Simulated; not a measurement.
# C₂H₆Si₂: one molecule under many settings, part 2 of 2

Gaussian basis; the settings change from run to run.

**7. wB97X-V/aug-cc-pVTZ**

This run has unrestricted orbitals, atoms shaken by 0.03 Å, finite nuclei.

The input, in.yaml:

```yaml
crystal:
  periodic: [false, false, false]
  atoms:
    - {symbol: Si, position_ang: [-1.123327, 1.012965, -0.886052]}
    - {symbol: C, position_ang: [-0.008504, -0.104482, 0.039967]}
    - {symbol: C, position_ang: [0.136361, -1.432946, 0.211570]}
    - {symbol: Si, position_ang: [1.424526, -0.496626, 1.116348]}
    - {symbol: H, position_ang: [-2.213095, 0.254357, -1.594918]}
    - {symbol: H, position_ang: [-1.774431, 1.983172, 0.100644]}
    - {symbol: H, position_ang: [-0.269504, 1.855381, -1.821836]}
    - {symbol: H, position_ang: [-0.377544, -2.281125, -0.109494]}
    - {symbol: H, position_ang: [1.366479, -0.266710, 2.540712]}
    - {symbol: H, position_ang: [2.832525, -0.429740, 0.549533]}
basis:
  gaussian: {orbitals: aug-cc-pVTZ, nuclear_model: gaussian}
magnetization: {spin_polarized: true, initial_magnetization: 0}
hamiltonian: {xc: {name: wB97X-V}}
output: {forces: true}
```

Run with:

```
dft run in.yaml --threads 2 --pin off --events-out ev --progress --plain --max-ram 4352MiB
```

What it wrote:

```text
Functional definition: wB97X-V
  name "wB97X-V"
  cite "Mardirossian & Head-Gordon, Phys. Chem. Chem. Phys. 16, 9904 (2014) doi:10.1039/C3CP54374A"
  cite "Becke, J. Chem. Phys. 107, 8554 (1997) doi:10.1063/1.475007"
  cite "Vydrov & Van Voorhis, J. Chem. Phys. 133, 244103 (2010) doi:10.1063/1.3521275"
  parameter omega = 0.3/bohr
  parameter cx = 0.167
  parameter cx1 = 0.603
  parameter cx2 = 1.194
  parameter css0 = 0.556
  parameter css1 = -0.257
  parameter cos0 = 1.219
  parameter cos1 = -1.850
  parameter b = 6.0
  parameter c = 0.01
  exchange = spin_sum(e_x_unif_sr(omega)*poly(b97_u_x, 1 - cx, cx1, cx2)) + cx*exact_x_sr(omega) + exact_x_lr(omega)
  correlation = spin_sum(e_c_pw_same_spin*poly(b97_u_same, css0, css1))
      + integral(e_c_pw_opposite_spin*poly(b97_u_opposite, cos0, cos1)) + vv10(b, c)
1470 factors; their error is unknown
569 factors; integrals over basis functions are off by at most 2.2e-5 eV
mean field evaluation 1: about -17918.0031 eV, gradient 3.1e1 eV
mean field evaluation 2: about -17919.0995 eV, gradient 2.7e1 eV
mean field evaluation 4: about -17922.9289 eV, gradient 7.0e-1 eV
mean field evaluation 8: about -17922.9854 eV, gradient 1.5e-1 eV
mean field evaluation 16: about -17922.9855 eV, gradient 4.6e-5 eV
mean field -17922.98545857 eV, -658.6575669665 hartree, gradient 4.6e-5 eV, S^2 0.000000; 0 other end points of the search recorded, 0 dependent functions left out
the calculation of the forces begins
reference -17922.98545485 eV, -658.6575668299 hartree; 23, 23 occupied and 307, 307 virtual orbitals, 1470 factors
Total energy: -17922.98545485 eV, -658.6575668299 hartree
Atom 0 at    -1.123327     1.012965    -0.886052 Å, force    -0.389729     1.084597     0.001770 eV/Å
Atom 1 at    -0.008504    -0.104482     0.039967 Å, force     0.316675    -0.881117     0.195454 eV/Å
Atom 2 at     0.136361    -1.432946     0.211570 Å, force     1.167787     2.056750     0.927975 eV/Å
Atom 3 at     1.424526    -0.496626     1.116348 Å, force     0.161591    -0.371820    -1.408544 eV/Å
Atom 4 at    -2.213095     0.254357    -1.594918 Å, force     0.302405     0.176706     0.032128 eV/Å
Atom 5 at    -1.774431     1.983172     0.100644 Å, force     0.245458    -0.448099    -0.450700 eV/Å
Atom 6 at    -0.269504     1.855381    -1.821836 Å, force    -0.435249    -0.397010     0.203712 eV/Å
Atom 7 at    -0.377544    -2.281125    -0.109494 Å, force    -0.798509    -1.293501    -0.540770 eV/Å
Atom 8 at     1.366479    -0.266710     2.540712 Å, force    -0.005938     0.073112     0.719140 eV/Å
Atom 9 at     2.832525    -0.429740     0.549533 Å, force    -0.564492     0.000382     0.319834 eV/Å
Dipole moment:     0.027567    -0.111515     0.038683 e Å
```

Run time: 43 s. Hardware: 2 threads of Arm Neoverse V2, shared host; peak memory 1.4 GiB.

Largest force 2.541 eV/Å, dipole 0.58 D, ⟨S²⟩ 0.000.

**8. PBE-QIDH/def2-mTZVPP**

This run has atoms shaken by 0.15 Å, the search for lower states set to light.

The input, in.yaml:

```yaml
crystal:
  periodic: [false, false, false]
  atoms:
    - {symbol: Si, position_ang: [-1.309408, 1.011807, -0.864854]}
    - {symbol: C, position_ang: [0.195093, 0.000426, 0.227143]}
    - {symbol: C, position_ang: [-0.109764, -1.237366, 0.127165]}
    - {symbol: Si, position_ang: [1.444888, -0.283438, 1.111477]}
    - {symbol: H, position_ang: [-2.300369, 0.189059, -1.607828]}
    - {symbol: H, position_ang: [-1.646665, 1.846040, 0.225413]}
    - {symbol: H, position_ang: [-0.589756, 1.758824, -2.036531]}
    - {symbol: H, position_ang: [-0.430413, -2.472151, -0.163237]}
    - {symbol: H, position_ang: [1.276976, -0.339415, 2.160854]}
    - {symbol: H, position_ang: [2.444870, -0.388712, 0.607073]}
basis:
  gaussian: {orbitals: def2-mTZVPP}
hamiltonian: {xc: {name: PBE-QIDH}}
scf: {lower_state_search: light}
output: {forces: true}
```

Same command.

What it wrote:

```text
Functional definition: PBE-QIDH
  name "PBE-QIDH"
  cite "Brémond, Sancho-García, Pérez-Jiménez & Adamo, J. Chem. Phys. 141, 031101 (2014) doi:10.1063/1.4890314"
  cite "Perdew, Burke & Ernzerhof, Phys. Rev. Lett. 77, 3865 (1996) doi:10.1103/PhysRevLett.77.3865"
  parameter a = 3^(-1/3)
  parameter c = 1/3
  exchange = (1 - a)*pbe_x + a*exact_x
  correlation = (1 - c)*pbe_c + c*(mp2_os + mp2_ss)
1139 factors; integrals over basis functions are off by at most 1.1e-3 eV
mean field evaluation 1: about -17891.0385 eV, gradient 4.2e1 eV
mean field evaluation 2: about -17891.0397 eV, gradient 4.2e1 eV
mean field evaluation 4: about -17895.4536 eV, gradient 3.2e0 eV
mean field evaluation 8: about -17895.4881 eV, gradient 1.3e-1 eV
mean field evaluation 16: about -17895.4882 eV, gradient 1.0e-4 eV
mean field -17895.48819306 eV, -657.6470610973 hartree, gradient 5.3e-6 eV, S^2 0.000000; 0 other end points of the search recorded, 0 dependent functions left out
12 core orbitals not correlated: weight in the atoms' cores, before any rotation towards them, 1.000 or more for the frozen orbitals, at most 0.000 for the correlated occupied ones
reference -17895.48820738 eV, -657.6470616237 hartree; 11, 11 occupied and 99, 99 virtual orbitals, 1139 factors
second order -15.67696878 eV of doubles, -0.00000000 eV of singles
the calculation of the forces begins
Total energy: -17900.71386364 eV, -657.8391009492 hartree
Atom 0 at    -1.309408     1.011807    -0.864854 Å, force     3.916956     0.017712    -0.747354 eV/Å
Atom 1 at     0.195093     0.000426     0.227143 Å, force   -13.173712     5.432796    -9.952266 eV/Å
Atom 2 at    -0.109764    -1.237366     0.127165 Å, force     2.455217    -7.218328     1.322559 eV/Å
Atom 3 at     1.444888    -0.283438     1.111477 Å, force    -3.301689    -1.794696    -8.392885 eV/Å
Atom 4 at    -2.300369     0.189059    -1.607828 Å, force     0.074069    -0.173453     0.752410 eV/Å
Atom 5 at    -1.646665     1.846040     0.225413 Å, force    -1.251560     1.092174     0.533527 eV/Å
Atom 6 at    -0.589756     1.758824    -2.036531 Å, force    -0.745884    -0.292642     1.079806 eV/Å
Atom 7 at    -0.430413    -2.472151    -0.163237 Å, force     0.873329     5.074055     1.012557 eV/Å
Atom 8 at     1.276976    -0.339415     2.160854 Å, force    -2.644815    -0.876287    20.866222 eV/Å
Atom 9 at     2.444870    -0.388712     0.607073 Å, force    13.798091    -1.261330    -6.474577 eV/Å
Dipole moment:    -0.072390    -0.136616     0.005482 e Å
```

Wall time 7 s (2 threads of Arm Neoverse V2, shared host); peak memory 0.31 GiB.

Largest force 21.051 eV/Å, dipole 0.74 D.

**9. B2GP-PLYP/def2-mTZVP**

The input, in.yaml:

```yaml
crystal:
  periodic: [false, false, false]
  atoms:
    - {symbol: Si, position_ang: [-1.110544, 1.026528, -0.896353]}
    - {symbol: C, position_ang: [0.007291, -0.129135, 0.009389]}
    - {symbol: C, position_ang: [0.153353, -1.439791, 0.224313]}
    - {symbol: Si, position_ang: [1.438661, -0.515072, 1.079341]}
    - {symbol: H, position_ang: [-2.185666, 0.289354, -1.613982]}
    - {symbol: H, position_ang: [-1.725628, 1.969180, 0.073856]}
    - {symbol: H, position_ang: [-0.312594, 1.807466, -1.876981]}
    - {symbol: H, position_ang: [-0.385121, -2.325702, -0.092225]}
    - {symbol: H, position_ang: [1.381328, -0.284395, 2.541237]}
    - {symbol: H, position_ang: [2.822020, -0.449632, 0.554305]}
basis:
  gaussian: {orbitals: def2-mTZVP}
hamiltonian: {xc: {name: B2GP-PLYP}}
```

The command is unchanged.

What it wrote:

```text
Functional definition: B2GP-PLYP
  name "B2GP-PLYP"
  cite "Karton, Tarnopolsky, Lamère, Schatz & Martin, J. Phys. Chem. A 112, 12868 (2008) doi:10.1021/jp801805p"
  cite "Becke, Phys. Rev. A 38, 3098 (1988) doi:10.1103/PhysRevA.38.3098"
  cite "Lee, Yang & Parr, Phys. Rev. B 37, 785 (1988) doi:10.1103/PhysRevB.37.785"
  parameter a = 0.65
  parameter c = 0.36
  exchange = (1 - a)*b88_x + a*exact_x
  correlation = (1 - c)*lyp_c + c*(mp2_os + mp2_ss)
932 factors; integrals over basis functions are off by at most 1.2e-3 eV
mean field evaluation 1: about -17903.8159 eV, gradient 3.9e1 eV
mean field evaluation 2: about -17903.8177 eV, gradient 3.9e1 eV
mean field evaluation 4: about -17907.6257 eV, gradient 2.9e0 eV
mean field evaluation 8: about -17907.6519 eV, gradient 6.4e-2 eV
mean field evaluation 16: about -17907.6519 eV, gradient 6.2e-6 eV
mean field -17907.65193789 eV, -658.0940704752 hartree, gradient 1.1e-6 eV, S^2 0.000000; 0 other end points of the search recorded, 0 dependent functions left out
12 core orbitals not correlated: weight in the atoms' cores, before any rotation towards them, 1.000 or more for the frozen orbitals, at most 0.000 for the correlated occupied ones
reference -17907.65207620 eV, -658.0940755577 hartree; 11, 11 occupied and 77, 77 virtual orbitals, 932 factors
second order -13.60163134 eV of doubles, -0.00000000 eV of singles
Total energy: -17912.54866348 eV, -658.2740218212 hartree
```

Run time: 2.1 s. Hardware: 2 threads of Arm Neoverse V2, shared host.

**10. PBEsol/pcseg-2**

Set apart from the defaults: atoms shaken by 0.15 Å, a grid of angular degree 23, D3(BJ) with three-body dispersion.

The input, in.yaml:

```yaml
crystal:
  periodic: [false, false, false]
  atoms:
    - {symbol: Si, position_ang: [-0.730164, 1.021704, -0.752342]}
    - {symbol: C, position_ang: [-0.024108, -0.173584, -0.245982]}
    - {symbol: C, position_ang: [0.134397, -1.412920, 0.305830]}
    - {symbol: Si, position_ang: [1.781183, -0.571938, 1.132276]}
    - {symbol: H, position_ang: [-2.127228, 0.091850, -1.721057]}
    - {symbol: H, position_ang: [-2.015603, 2.020099, 0.422497]}
    - {symbol: H, position_ang: [-0.151893, 1.684661, -2.131057]}
    - {symbol: H, position_ang: [-0.223818, -2.384492, -0.226667]}
    - {symbol: H, position_ang: [1.397748, -0.681928, 2.740772]}
    - {symbol: H, position_ang: [2.845521, -0.583746, 0.607325]}
basis:
  gaussian: {orbitals: pcseg-2, final_grid: {core_spheres: 8, valence_spheres: 7, degree: 23}}
hamiltonian: {xc: {name: PBEsol}, dispersion: d3bjatm}
output: {forces: true}
```

The command is unchanged.

What it wrote:

```text
Functional definition: PBEsol
  name "PBEsol"
  cite "Perdew et al., Phys. Rev. Lett. 100, 136406 (2008) doi:10.1103/PhysRevLett.100.136406"
  cite "Perdew, Burke & Ernzerhof, Phys. Rev. Lett. 77, 3865 (1996) doi:10.1103/PhysRevLett.77.3865"
  parent pbesol
  exchange = pbesol_x
  correlation = pbesol_c
1148 factors; their error is unknown
mean field evaluation 1: about -17847.3304 eV, gradient 8.9e1 eV
mean field evaluation 2: about -17642.3400 eV, gradient 2.1e2 eV
mean field evaluation 4: about -17860.4140 eV, gradient 5.4e1 eV
mean field evaluation 8: about -17868.9108 eV, gradient 8.1e-1 eV
mean field evaluation 16: about -17868.8482 eV, gradient 2.0e-3 eV
mean field -17868.84820186 eV, -656.6680594780 hartree, gradient 2.4e-5 eV, S^2 0.000000; 0 other end points of the search recorded, 0 dependent functions left out
the calculation of the forces begins
reference -17868.84827063 eV, -656.6680620053 hartree; 23, 23 occupied and 189, 189 virtual orbitals, 1148 factors
Total energy: -17868.96640846 eV, -656.6724034906 hartree
Atom 0 at    -0.730164     1.021704    -0.752342 Å, force   -11.042199    12.497569    -7.315567 eV/Å
Atom 1 at    -0.024108    -0.173584    -0.245982 Å, force     8.850294   -13.824302     8.314810 eV/Å
Atom 2 at     0.134397    -1.412920     0.305830 Å, force     1.975626     0.707702    -2.251834 eV/Å
Atom 3 at     1.781183    -0.571938     1.132276 Å, force   -13.741899    -0.539561     5.167223 eV/Å
Atom 4 at    -2.127228     0.091850    -1.721057 Å, force     1.490196     1.197587     1.178109 eV/Å
Atom 5 at    -2.015603     2.020099     0.422497 Å, force     2.201579    -1.220934    -1.627498 eV/Å
Atom 6 at    -0.151893     1.684661    -2.131057 Å, force    -0.330952    -0.199071     1.820553 eV/Å
Atom 7 at    -0.223818    -2.384492    -0.226667 Å, force     0.179644     1.263702     1.259286 eV/Å
Atom 8 at     1.397748    -0.681928     2.740772 Å, force     0.880024     0.453093    -1.917106 eV/Å
Atom 9 at     2.845521    -0.583746     0.607325 Å, force     9.537688    -0.335784    -4.627976 eV/Å
Dipole moment:     0.595089    -0.165541     0.232735 e Å
```

Run time: 2 s. Hardware: 2 threads of Arm Neoverse V2, shared host.

Largest force 18.400 eV/Å, dipole 3.17 D.

**11. All runs side by side**

```csv
level,charge,multiplicity,geometry,functions,energy (eV),time
RPBE/6-31G*,-1,2,scaled,80,-17922.485,9 s
PBE0-DH/def2-SVPD,0,1,shaken,136,-17904.602,5.5 s
BHLYP/def2-SVPD,0,3,relaxed,136,-17913.105,16 s
r2SCAN0/aug-cc-pVDZ,0,1,relaxed,154,-17921.660,3.1 s
BHLYP/cc-pVTZ,0,1,relaxed,212,-17924.857,2 s
wB97X-V/aug-cc-pVTZ,0,1,shaken,330,-17922.985,43 s
PBE-QIDH/def2-mTZVPP,0,1,shaken,122,-17900.714,7 s
B2GP-PLYP/def2-mTZVP,0,1,relaxed,100,-17912.549,2.1 s
PBEsol/pcseg-2,0,1,shaken,212,-17868.966,2 s
```

**12. Results**

This closing draws on all 2 parts.

| quantity | value |
| --- | --- |
| runs | 9 |
| quickest | PBEsol/pcseg-2, 2 s |
| slowest | wB97X-V/aug-cc-pVTZ, 43 s |
| spread of total energies, same state and geometry | 12.3 eV |

wB97X-V/aug-cc-pVTZ took 22 times as long as PBEsol/pcseg-2. The jobs differ in tasks and options as well as level. Total energies at one charge and spin differ by 12 eV between levels, so only differences within one level mean anything. At the PBE0-D4/def2-TZVP geometry and in the same state, runs without warnings or point charges leave forces up to 0.51 eV/Å (r2SCAN0/aug-cc-pVDZ), against 21.1 eV/Å where the atoms were moved.
